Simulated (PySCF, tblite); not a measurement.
# C6H16O2Si: geometry, infrared bands, NMR shifts, electronic excitations and core binding energies

What infrared bands, NMR shifts, electronic excitations and core binding energies should C6H16O2Si (`CCO[Si](C)(C)OCC`) show?

The runs use tblite 0.8.0 and PySCF 2.14.0, with density-fitted response routines of our own; the level of theory stands in each step. All values are computed, except where a source is named. Atoms are numbered from 0 throughout.

### 1 Starting geometry

25 atoms, charge 0, multiplicity 1; geometry from: force field or distance geometry start.

Bonds of the start (Å): C0–C1 1.51, C1–O2 1.35, O2–Si3 1.72, Si3–C4 1.87, Si3–C5 1.87, Si3–O6 1.73, O6–C7 1.39, C7–C8 1.52, C0–H9 1.10, C0–H10 1.13, C0–H11 1.09, C1–H12 1.13, C1–H13 1.11, C4–H14 1.12, C4–H15 1.11, C4–H16 1.10, C5–H17 1.12, C5–H18 1.11, C5–H19 1.11, C7–H20 1.12, C7–H21 1.10, C8–H22 1.14, C8–H23 1.12, C8–H24 1.11.

### 2 Optimising the geometry with GFN2-xTB

Job settings and geometry (Å):

```
{"job": {"kind": "relax", "xc": "GFN2-xTB", "basis": "xTB"}, "charge": 0, "multiplicity": 1}
C      3.610700     0.973700     0.000600
C      2.406300     0.152400     0.405000
O      1.270700     0.442300    -0.266600
Si    -0.104900    -0.485200     0.183400
C      0.244600    -1.592800     1.653000
C     -0.641300    -1.608900    -1.214600
O     -1.326400     0.666500     0.600500
C     -2.270800     0.760200    -0.411600
C     -3.274300     1.790400     0.073500
H      4.530600     0.431800     0.266400
H      3.588600     1.901400     0.639300
H      3.560200     1.314800    -1.037500
H      2.653200    -0.942900     0.294400
H      2.250700     0.306400     1.496500
H      0.878500    -2.456300     1.334700
H     -0.721900    -2.050200     1.956500
H      0.682300    -1.062200     2.513000
H      0.263000    -2.117800    -1.643400
H     -1.170400    -1.017500    -1.994700
H     -1.263300    -2.421200    -0.784500
H     -2.802600    -0.225000    -0.508500
H     -1.865200     1.105800    -1.377200
H     -2.752300     2.477400     0.815500
H     -4.123300     1.260800     0.565900
H     -3.633700     2.420400    -0.771800
```

Launch:

```console
> OMP_NUM_THREADS=1 python probes_run.py task.json out
```

This one command runs all jobs of the session in turn.

**Question.** This job is followed by: GFN2-xTB harmonic vibrations, gas phase; PBE0-D3(BJ)/def2-SVP geometry optimisation, gas phase; GIAO PBE0/pcSseg-1 NMR shielding, non-relativistic, gas phase; TDDFT CAM-B3LYP/def2-SVPD, vertical, gas phase, core orbitals frozen in the response; GIAO WP04/pcSseg-1 NMR shielding, non-relativistic, gas phase; delta-SCF UKS SCAN, pcX-2 on the ionised atom, pcseg-1 elsewhere, spin-free X2C. Predict these results of the whole session: strongest single infrared mode (GFN2-xTB); zero-point energy (GFN2-xTB); point group; rotational constants (main isotopes); 13C shifts against TMS (PBE0/pcSseg-1, means over atoms taken as alike); 1H shifts against TMS (PBE0/pcSseg-1, means over atoms taken as alike); 17O shifts against H2O (PBE0/pcSseg-1, means over atoms taken as alike); 29Si shifts against TMS (PBE0/pcSseg-1); lowest singlet (CAM-B3LYP/def2-SVPD); brightest single state of those computed; lowest triplet; vertical ionisation energy (ΔSCF); C1s binding energies, SCAN/pcX-2; O1s binding energies, SCAN/pcX-2; Si1s binding energies, SCAN/pcX-2; Si2p binding energies, SCAN/pcX-2; range of the shift of Si3.

The runs gave:

| quantity | value |
| --- | --- |
| strongest single infrared mode (GFN2-xTB) | 1139 cm⁻¹, 377 km/mol |
| zero-point energy (GFN2-xTB) | 133.4 kcal/mol |
| point group | C1 |
| rotational constants (main isotopes) | 1.56, 0.83, 0.68 GHz |
| 13C shifts against TMS (PBE0/pcSseg-1, means over atoms taken as alike) | 59.0, 20.2, -3.9 ppm |
| 1H shifts against TMS (PBE0/pcSseg-1, means over atoms taken as alike) | 3.62, 1.24, 0.06 ppm |
| 17O shifts against H2O (PBE0/pcSseg-1, means over atoms taken as alike) | 64.6 ppm |
| 29Si shifts against TMS (PBE0/pcSseg-1) | 1.0 ppm |
| measured, and computed on the same scale | Si3 δ -5.6, 1.0 ppm |
| lowest singlet (CAM-B3LYP/def2-SVPD) | 7.37 eV (168 nm), f = 0.011 |
| brightest single state of those computed | state 3, 8.13 eV, f = 0.032 |
| lowest triplet | 7.22 eV |
| vertical ionisation energy (ΔSCF) | 9.64 eV |
| C1s binding energies, SCAN/pcX-2 | C1 292.12, C0 290.58, C4 289.94 eV |
| O1s binding energies, SCAN/pcX-2 | O2 537.41 eV |
| Si1s binding energies, SCAN/pcX-2 | Si3 1846.90 eV |
| Si2p binding energies, SCAN/pcX-2 | Si3 107.01 eV |
| range of the shift of Si3 | -14.4 to 1.0 ppm |

What this shows: All 69 modes are real, so the xTB geometry is a minimum. The strongest single mode, at 1139 cm⁻¹, has its largest shares on C1, O6, O2 and C7 (the list is cut at 4 atoms). GFN2-xTB is a fitted tight-binding method: band positions and strengths are rough. Its intensities can rank the bands wrongly. Over 9 steps the energy fell by 0.154 eV; of the close pairs, Si3–C5 changed most, 1.912 to 1.871 Å (PBE0/def2-SVP). H12, H13, H20, H21 (mean) (hydrogen on an sp3 CH2 bonded to O) lies farthest downfield among hydrogen, at 3.62 ppm; its carbon carries O, an electronegative neighbour. At PBE0/pcSseg-1: Shielding is most anisotropic at O2, O6 (span 92 ppm, paramagnetic term -135 ppm). The one measured 29Si shift is missed by +6.6 ppm (computed less measured, unscaled). Vibration, temperature and solvent are missing from the calculation, and it holds one conformer, so part of the miss against the measured shifts is not the functional's. The first singlet state (HOMO→LUMO 0.85) lies at 7.37 eV and is weak; of the 10 states computed, the strongest absorption comes from states 8 to 9 together at 8.58 eV. The lowest triplet lies 0.16 eV below the lowest singlet (triplets in Tamm-Dancoff, singlets in full TDDFT). The orbital energy would give 9.03 eV for ionisation, ΔSCF gives 9.64 eV. C1 (sp3 CH2 bonded to O) binds its C1s electron 2.18 eV more tightly than C4 (methyl carbon bonded to Si). At SCAN/pcX-2 the measured binding energy compared here is missed by +0.32 eV. Across the 2 runs the shift of Si3 moves most, between -14.4 (WP04/pcSseg-1) and 1.0 ppm (PBE0/pcSseg-1). Most of that comes from the computed reference, not from the atom's own shielding.

**Sources of the measured values.**

From T. M. Alam, M. Henry, Phys. Chem. Chem. Phys. (a906445a), supplement: 29Si shift of Si3 in neat against TMS (internal) (neat liquid) -5.57 ppm.

From Motozaki, Otsuka, Endo, Chong, Polym. J. 2004, 36, 600, for the gas: Si2p binding energy of Si3 106.69 eV.

Run times (inputs of 25 atoms), wall time, on one thread of Intel Xeon Platinum 8375C: WP04/pcSseg-1 NMR shielding in PySCF, 55 s; PBE0/pcSseg-1 NMR shielding in PySCF, 57 s; PBE0-D3(BJ)/def2-SVP geometry optimisation in PySCF, 4.1 min; TDDFT CAM-B3LYP/def2-SVPD in PySCF, 14 min. The times give a sense of scale, and aren't a controlled comparison. The hosts were shared with other jobs, which can slow a run.
